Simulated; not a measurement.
# HF on ZnO (100), part 3 of 4

This session takes ZnO and sets out to adsorb HF from several starts and take the binding apart.

DFT PBE, scalar-relativistic, plane waves, PAW. The steps go on from the part before.

## 4. The lowest end once more, with its density

File input.yaml:

```yaml
crystal:
  lattice:
    - [6.5589506404, 0.0, 0.0]
    - [0.0, 5.2931304652, 0.0]
    - [0.0, 0.0, 24.6269208562]
  atoms:
    - { symbol: Zn, position: [0.5, 0.9984973118, 0.3248477569] }
    - { symbol: Zn, position: [0.0, 0.9984973118, 0.3248477569] }
    - { symbol: O, position: [0.5, 0.6194026882, 0.3248477569] }
    - { symbol: O, position: [0.0, 0.6194026882, 0.3248477569] }
    - { symbol: Zn, position: [0.75, 0.4984973118, 0.3632895493] }
    - { symbol: Zn, position: [0.25, 0.4984973118, 0.3632895493] }
    - { symbol: O, position: [0.75, 0.1194026882, 0.3632895493] }
    - { symbol: O, position: [0.25, 0.1194026882, 0.3632895493] }
    - { symbol: Zn, position: [0.75, 0.9984973118, 0.4401731342] }
    - { symbol: Zn, position: [0.25, 0.9984973118, 0.4401731342] }
    - { symbol: O, position: [0.75, 0.6194026882, 0.4401731342] }
    - { symbol: O, position: [0.25, 0.6194026882, 0.4401731342] }
    - { symbol: Zn, position: [0.002013474, 0.4990720815, 0.4773427101] }
    - { symbol: Zn, position: [0.4979908008, 0.499078503, 0.4773409919] }
    - { symbol: O, position: [0.0011637079, 0.1195724094, 0.4777419431] }
    - { symbol: O, position: [0.4988352181, 0.1195782674, 0.4777410882] }
    - { symbol: Zn, position: [-0.0085614251, 0.9973185449, 0.5561272098] }
    - { symbol: Zn, position: [0.5084882616, 0.9973270842, 0.5561292462] }
    - { symbol: O, position: [0.003987413, 0.6215354269, 0.555047466] }
    - { symbol: O, position: [0.4960089736, 0.6215352285, 0.5550435004] }
    - { symbol: Zn, position: [0.250040135, 0.5090190933, 0.5987235449] }
    - { symbol: Zn, position: [0.7499936988, 0.4764960066, 0.5803288142] }
    - { symbol: O, position: [0.2499679562, 0.1320019322, 0.593473887] }
    - { symbol: O, position: [0.7499705652, 0.1255142966, 0.5908791348] }
    - { symbol: F, position: [0.2499667117, 0.7477762801, 0.6557311342] }
    - { symbol: H, position: [0.2499617138, 1.0178880471, 0.6266834611] }
basis:
  ecutwfc: 420
kpoints:
  mp_grid: { grid: [3, 3, 1] }
hamiltonian:
  xc: pbe
scf:
  occupations: { method: gaussian, width: 0.05 }
output:
  forces: true
  eigenvalues: true
  write_density: true
  volumetric_format: npy
efield:
  axis: 3
  dipole_correction: true
  ramp_width: 0.04
```

The run is started by

```
$ dft run input.yaml --threads 4 --pin off --max-ram 10240MiB --backend cpu --events-out ev --progress --plain --runs-dir out
```

Log:

```text
Warning: RAYON_NUM_THREADS=4 ignored (pool sized by the plan → 4); use --threads N
Engine: dft, aarch64-unknown-linux-gnu
Pseudopotentials: kind: paw
Pseudopotential: Zn, paw, valence charge 12, recommended cutoff 420 eV (normal), Zn.paw
Pseudopotential: O, paw, valence charge 6, recommended cutoff 420 eV (normal), O.paw
Pseudopotential: F, paw, valence charge 7, recommended cutoff 420 eV (normal), F.paw
Pseudopotential: H, paw, valence charge 1, recommended cutoff 420 eV (normal), H.paw
Functional definition: PBE
  parameter kappa = 0.804
  parameter beta = 0.06672455060314922
  exchange = pbe_x(kappa = kappa, mu = beta*pi^2/3)
  correlation = pbe_c(beta = beta)
Crystal: 26 atoms, lattice volume = 854.982 Å³
Basis set: ecut = 420 eV, 16695 PW (Γ), exchange–correlation on 90×72×360 points (8 copies of the dense FFT grid, shifted against one another)
Bands: 138, of which v1, the nominal top of the filled ones, is band 112 counted from 1 (111 counted from 0)
Symmetry: 1 space group operations
Space group: P1 (ITA 1), of the structure as read, at distance tolerance 9.5e-5 Å
k-points: 5 of 9 (time reversal used)
Non-local potential: Zn, projectors of the file, l = 0: 2, l = 1: 2, l = 2: 3, l = 3: 1
Non-local potential: O, projectors of the file, l = 0: 2, l = 1: 2, l = 2: 1
Non-local potential: F, projectors of the file, l = 0: 2, l = 1: 2, l = 2: 1
Non-local potential: H, projectors of the file, l = 0: 2, l = 1: 1
PAW form: soft (Blöchl's): semilocal exchange-correlation on the pseudo side does not see the compensation charge
PAW one-centre angular grid: Zn, 590 points (default); XC on 64 Gauss nodes
PAW one-centre angular grid: O, 110 points (default); XC on 64 Gauss nodes
PAW one-centre angular grid: F, 110 points (default); XC on 64 Gauss nodes
PAW one-centre angular grid: H, 110 points (default); XC on 64 Gauss nodes
Initial density: superposition of atomic densities (neutral atoms: chi_scale 0, normalization atom), corrected by the library's trained network
Initial wavefunctions: pseudopotential atomic-orbital guess
Functional: x = pbe(κ = 0.804, μ = 0.2195149727645171), c = pbe(β = 0.06672455060314922)
SCF iter   1: F=—  HF=-47463.361025 eV  |F-HF|=—  |Δ(HF+E_count)|=         —  Δρ=1.45e-3  dr2=4.87e-2  ethr=1.77e-3  p=-0.199 e·Å  D=-4.21e-2 V/Å  ΔV_dip=1.04 eV  dr2_dipole=1.32e-2  V_vac-E_F(+/−)=5.78/4.74 eV  ⟨swp⟩=7.4  Hψ=3172  notcnv=0  defer=70
efield: sawtooth ramp at fractional position 0.9703 (placed from the atoms, in the widest stretch of the axis that holds none; the zero of the levels goes with the place), width 0.0400; the density the first Hamiltonian is built on has a dipole p = -0.199 e·Å; the dipole correction subtracts the counter field D = -4.21e-2 V/Å, which shifts the + side's vacuum level by +1.04 eV against the − side's; the planar-averaged density in the ramp window peaks in size at 4.9e-6 e/Å³
preconditioner: auto → Resta (q_TF=auto, 2.182 Å⁻¹)  ε∞=3.6  [insulator: Δε(μ)=0.649 eV  Ē_g=11.813 eV  σ=0.050 eV  W_gap=1.00  n_scr=146 (ndim 8)  ℏωp=19.0 eV  f_vac=0.612  D(μ)=0.00/eV (n_scr^D=0)  ε∞_Penn≈3.6  vacuum switching on, ρ_ref=1.0e-2 e/Å³]
SCF iter   2: F=—  HF=-47463.356299 eV  |F-HF|=—  |Δ(HF+E_count)|=   4.73e-3  Δρ=8.32e-4  dr2=8.52e-3  ethr=2.17e-5  p=-0.267 e·Å  D=-5.66e-2 V/Å  ΔV_dip=1.39 eV  dr2_dipole=1.24e-3  V_vac-E_F(+/−)=6.15/4.75 eV  ⟨swp⟩=2.0  Hψ=1378  notcnv=0  defer=106
SCF iter   3: F=—  HF=-47463.355347 eV  |F-HF|=—  |Δ(HF+E_count)|=   9.52e-4  Δρ=5.79e-4  dr2=3.20e-3  ethr=3.80e-6  p=-0.300 e·Å  D=-6.36e-2 V/Å  ΔV_dip=1.57 eV  dr2_dipole=1.27e-4  V_vac-E_F(+/−)=6.34/4.77 eV  ⟨swp⟩=2.0  Hψ=1151  notcnv=0  defer=106
SCF iter   4: F=—  HF=-47463.354982 eV  |F-HF|=—  |Δ(HF+E_count)|=   3.65e-4  Δρ=2.04e-4  dr2=4.09e-4  ethr=1.43e-6  p=-0.314 e·Å  D=-6.65e-2 V/Å  ΔV_dip=1.64 eV  dr2_dipole=8.20e-8  V_vac-E_F(+/−)=6.43/4.79 eV  ⟨swp⟩=2.0  Hψ=1128  notcnv=0  defer=106
SCF iter   5: F=—  HF=-47463.355032 eV  |F-HF|=—  |Δ(HF+E_count)|=   4.97e-5  Δρ=1.26e-4  dr2=1.33e-4  ethr=1.82e-7  p=-0.317 e·Å  D=-6.71e-2 V/Å  ΔV_dip=1.65 eV  dr2_dipole=2.14e-8  V_vac-E_F(+/−)=6.45/4.80 eV  ⟨swp⟩=2.0  Hψ=1136  notcnv=0  defer=106
SCF iter   6: F=—  HF=-47463.355031 eV  |F-HF|=—  |Δ(HF+E_count)|=   7.62e-7  Δρ=3.64e-5  dr2=1.10e-5  ethr=5.92e-8  p=-0.318 e·Å  D=-6.73e-2 V/Å  ΔV_dip=1.66 eV  dr2_dipole=1.08e-7  V_vac-E_F(+/−)=6.46/4.80 eV  ⟨swp⟩=2.0  Hψ=1143  notcnv=0  defer=106
SCF iter   7: F=—  HF=-47463.355126 eV  |F-HF|=—  |Δ(HF+E_count)|=   9.47e-5  Δρ=2.47e-5  dr2=4.27e-6  ethr=4.92e-9  p=-0.318 e·Å  D=-6.73e-2 V/Å  ΔV_dip=1.66 eV  dr2_dipole=1.18e-9  V_vac-E_F(+/−)=6.46/4.80 eV  ⟨swp⟩=2.0  Hψ=1223  notcnv=0  defer=107
SCF iter   8: F=—  HF=-47463.355126 eV  |F-HF|=—  |Δ(HF+E_count)|=   4.41e-7  Δρ=6.67e-6  dr2=2.90e-7  ethr=1.91e-9  p=-0.318 e·Å  D=-6.73e-2 V/Å  ΔV_dip=1.66 eV  dr2_dipole=5.07e-10  V_vac-E_F(+/−)=6.46/4.80 eV  ⟨swp⟩=2.0  Hψ=1138  notcnv=0  defer=107
SCF iter   9: F=—  HF=-47463.355126 eV  |F-HF|=—  |Δ(HF+E_count)|=   6.05e-7  Δρ=3.72e-6  dr2=1.02e-7  ethr=4.46e-11  p=-0.318 e·Å  D=-6.73e-2 V/Å  ΔV_dip=1.66 eV  dr2_dipole=8.60e-10  V_vac-E_F(+/−)=6.46/4.80 eV  ⟨swp⟩=22.0  Hψ=4714  notcnv=0
SCF iter  10: F=-47463.355126 eV  HF=-47463.355126 eV  |F-HF|=3.63e-8  |Δ(HF+E_count)|=   6.59e-8  Δρ=1.43e-6  dr2=1.51e-8  ethr=4.46e-11  p=-0.318 e·Å  D=-6.73e-2 V/Å  ΔV_dip=1.66 eV  dr2_dipole=1.50e-11  V_vac-E_F(+/−)=6.46/4.80 eV  ⟨swp⟩=6.4  Hψ=2655  notcnv=0
SCF 1 converged in 10 iterations: F = -47463.355126 eV  dr2 = 1.51e-8
SCF converged after 10 iterations
Free energy (F): -47463.355126 eV
Harris-Foulkes:  -47463.355126 eV  (|F-HF|=3.63e-8)
Internal energy: -47463.355126 eV  (E = F + TS)
E sigma→0 (E₀):  -47463.355126 eV
Fermi energy:    -1.053313 eV
Dipole field:    D = -0.067344 V/Å  (p = -0.318195 e·Å, saw-weighted, corrected)
Work function:   Φ+ = 6.4581 eV   Φ− = 4.7997 eV
Levels:          The Fermi level and band energies are counted from a zero that moves with the ramp; work functions are not
--- Per-component energies (eV) ---
  E_band       = -1584.120894
  E_kinetic    = 3872.591223
  E_local      = -252191.220510  (includes V_loc(G=0)·N_el)
  E_nonlocal   = 8082.569570
  E_hartree    = 122921.832388
  E_xc         = -2600.645704
  E_vxc        = -1841.881443  (∫ρ·V_xc dr)
  E_paw        = -24081.403608  (= ΣΔE_a)
  E_vpaw       = -5340.710954  (= ΣTr[D̂ρ^β])
  E_aug_tail   = 0.025570  (compensation charges beyond the density's cutoff)
  E_efield     = 0.010714  (sawtooth field / dipole correction)
  E_vefield    = -9.162173  (∫n·V_field dr)
  E_ewald      = 96532.885230
  E_smearing   = -0.000000  (= −TS)
  E_closure    = -0.000000  (closes the sum)
  Σ components = -47463.355126   (vs F -47463.355126, Δ=0.00e0)
--- Forces (eV/Å), atoms counted from 1 ---
  atom   1  Zn    -0.00523581    -1.38304785     1.17833065
  atom   2  Zn     0.00523881    -1.38304977     1.17832891
  atom   3  O      0.00068939     0.74719810     0.20944583
  atom   4  O     -0.00069234     0.74719682     0.20944495
  atom   5  Zn     0.00001469     0.68247823    -0.83843581
  atom   6  Zn    -0.00000943     0.67912993    -0.85333108
  atom   7  O     -0.00000434     0.06743923    -0.94566503
  atom   8  O     -0.00001890     0.06836590    -0.97395094
  atom   9  Zn    -0.00003982    -0.17144912     0.19788662
  atom  10  Zn    -0.00004851    -0.20847645     0.15408571
  atom  11  O      0.00016993     0.04756140     0.32748393
  atom  12  O     -0.00005210     0.09953527     0.16565184
  atom  13  Zn     0.00253885     0.00004186    -0.00785161
  atom  14  Zn    -0.00268957    -0.00034276    -0.00846982
  atom  15  O     -0.00559408    -0.00232871     0.01214632
  atom  16  O      0.00535529    -0.00251911     0.01245534
  atom  17  Zn     0.00097295     0.00278151    -0.00992651
  atom  18  Zn    -0.00009645     0.00314607    -0.01027573
  atom  19  O      0.00855344     0.00463631     0.01377617
  atom  20  O     -0.00828460     0.00535683     0.01401030
  atom  21  Zn    -0.00216745     0.00770779    -0.01097797
  atom  22  Zn     0.00097985    -0.01127788    -0.02050331
  atom  23  O      0.00028505    -0.01308186     0.00985387
  atom  24  O     -0.00024205    -0.00648166     0.00526531
  atom  25  F      0.00024541     0.00845165     0.01677420
  atom  26  H      0.00013342     0.01102359    -0.02554315
  max |Σ_I F_I| component: 9.00e-6 eV/Å
--- Band table (eV; the first three rows and the last of 5) ---
  k-point 0: bands = ["-22.6076", "-20.4063", "-19.4703", "-19.2245", "-19.1452", "-18.9583", "-18.9417", "-18.7471", "-18.6990", "-18.6927", "-18.2471", "-17.6274", "-17.4565", "-8.4708", "-7.7779", "-7.6125", "-7.5773", "-7.4823", "-7.4529", "-7.4026", "-7.3878", "-7.3338", "-7.3317", "-7.3119", "-7.2674", "-7.2043", "-7.1661", "-7.1463", "-7.1389", "-7.1280", "-7.0599", "-6.9864", "-6.9746", "-6.9676", "-6.9101", "-6.8586", "-6.8541", "-6.8241", "-6.8226", "-6.7885", "-6.7661", "-6.7572", "-6.6816", "-6.6451", "-6.6434", "-6.5277", "-6.4561", "-6.4482", "-6.4140", "-6.4127", "-6.3927", "-6.3159", "-6.3002", "-6.2760", "-6.2618", "-6.2358", "-6.1843", "-6.1751", "-6.1666", "-6.1513", "-6.1281", "-6.1266", "-6.0442", "-6.0103", "-5.9962", "-5.9855", "-5.9639", "-5.9135", "-5.8812", "-5.7960", "-5.7766", "-5.6963", "-5.6893", "-5.6690", "-5.6503", "-5.6428", "-5.5005", "-5.4336", "-5.3304", "-5.2522", "-5.1618", "-4.8708", "-4.7507", "-4.6127", "-4.5588", "-4.5146", "-4.4455", "-4.2794", "-4.2546", "-4.1268", "-3.8723", "-3.7490", "-3.6210", "-3.4278", "-3.3333", "-3.2781", "-3.1326", "-3.0050", "-2.9554", "-2.7996", "-2.7603", "-2.6167", "-2.6137", "-2.5162", "-2.2709", "-2.2443", "-2.0644", "-1.9957", "-1.8830", "-1.8599", "-1.7677", "-1.4097", "-0.6969", "0.5190", "1.9965", "2.0331", "3.4218", "3.6723", "3.9913", "4.0268", "4.0461", "4.3069", "4.6039", "4.9085", "5.0286", "5.3492", "5.5030", "5.5400", "5.8434", "5.9821", "5.9830", "6.1110", "6.2631", "6.3617", "6.4751", "6.5408", "6.6304", "6.8134"]
[... 3 lines left out ...]
```

Run time: 37 s. Hardware: 4 threads of Arm Neoverse V2, shared host; peak memory 2.4 GiB.

From the log: gap on the mesh 0.71 eV; ionisation potential 6.81 eV (top face), 5.16 eV (bottom face); electron affinity 6.10 eV (top face), 4.44 eV (bottom face); dipole along +c -0.318 e·Å per cell.

Plane-averaged electrostatic potential energy of an electron across the slab, counted from the valence-band top:

z (Å), V (eV) and a bar:
```
     2.19       5.16 ###########################
     2.46       5.16 ###########################
     3.01       5.16 ###########################
     3.28       5.16 ###########################
     3.83       5.16 ###########################
     4.10       5.16 ###########################
     4.65       5.15 ###########################
     4.93       5.15 ###########################
     5.47       5.14 ###########################
     5.75       5.12 ###########################
     6.29       5.01 ##########################
     6.57       4.83 ##########################
     7.11       3.48 #######################
     7.39       0.84 ##################
     7.94      -5.61 ####
     8.21      -6.50 ###
     8.76      -6.47 ###
     9.03      -5.57 ####
     9.30      -3.05 ##########
     9.85       2.30 #####################
    10.12       1.25 ###################
    10.67      -5.22 #####
    10.95      -6.72 ##
    11.49      -7.04 #
    11.77      -6.25 ###
    12.31      -0.60 ###############
    12.59       2.07 ####################
    13.13      -0.86 ##############
    13.41      -4.58 #######
    13.96      -7.75 
    14.23      -7.57 
    14.78      -4.32 #######
    15.05      -1.04 ##############
    15.32       1.84 ####################
    15.87       3.70 ########################
    16.14       4.04 ########################
    16.69       5.92 ############################
    16.97       6.59 ##############################
    17.51       6.78 ##############################
    17.79       6.80 ##############################
    18.33       6.81 ##############################
    18.61       6.81 ##############################
    19.15       6.81 ##############################
    19.43       6.81 ##############################
    19.98       6.81 ##############################
    20.25       6.81 ##############################
    20.80       6.81 ##############################
    21.07       6.81 ##############################
    21.62       6.81 ##############################
    21.89       6.81 ##############################
```

Density in a lattice plane of the grid's cell (edges 5.29 and 24.63 Å, at 0.250 of the third edge), which holds Zn and O and F and H. It is the smooth density of the valence electrons, not physical close to the nuclei.

Values in e/Å³, 12 rows by 6 columns:
```
 0.00  0.00  0.00  0.00  0.00  0.00
 0.00  0.00  0.00  0.00  0.00  0.00
 0.00  0.00  0.00  0.01  0.00  0.00
 0.06  0.01  0.01  0.07  3.25  3.07
 0.90  5.13  0.42 10.19  0.38  0.05
 0.04  0.04  0.03  0.07  0.05  0.03
 2.72  0.27  0.07  0.69  1.74  0.31
 0.38  0.83  0.20  1.00  0.16  0.05
 0.00  0.00  0.00  0.00  0.00  0.00
 0.00  0.00  0.00  0.00  0.00  0.00
 0.00  0.00  0.00  0.00  0.00  0.00
 0.00  0.00  0.00  0.00  0.00  0.00
```
Columns run along the first of these edges and rows up along the second, over one cell in 6 and 12 even steps from the bottom left corner. Atoms in the plane (fractional): Zn at (0.50, 0.36), O at (0.12, 0.36), Zn at (1.00, 0.44), O at (0.62, 0.44), Zn at (0.51, 0.60), O at (0.13, 0.59), F at (0.75, 0.66), H at (0.02, 0.63).

(Part 3 of 4 ends here.)
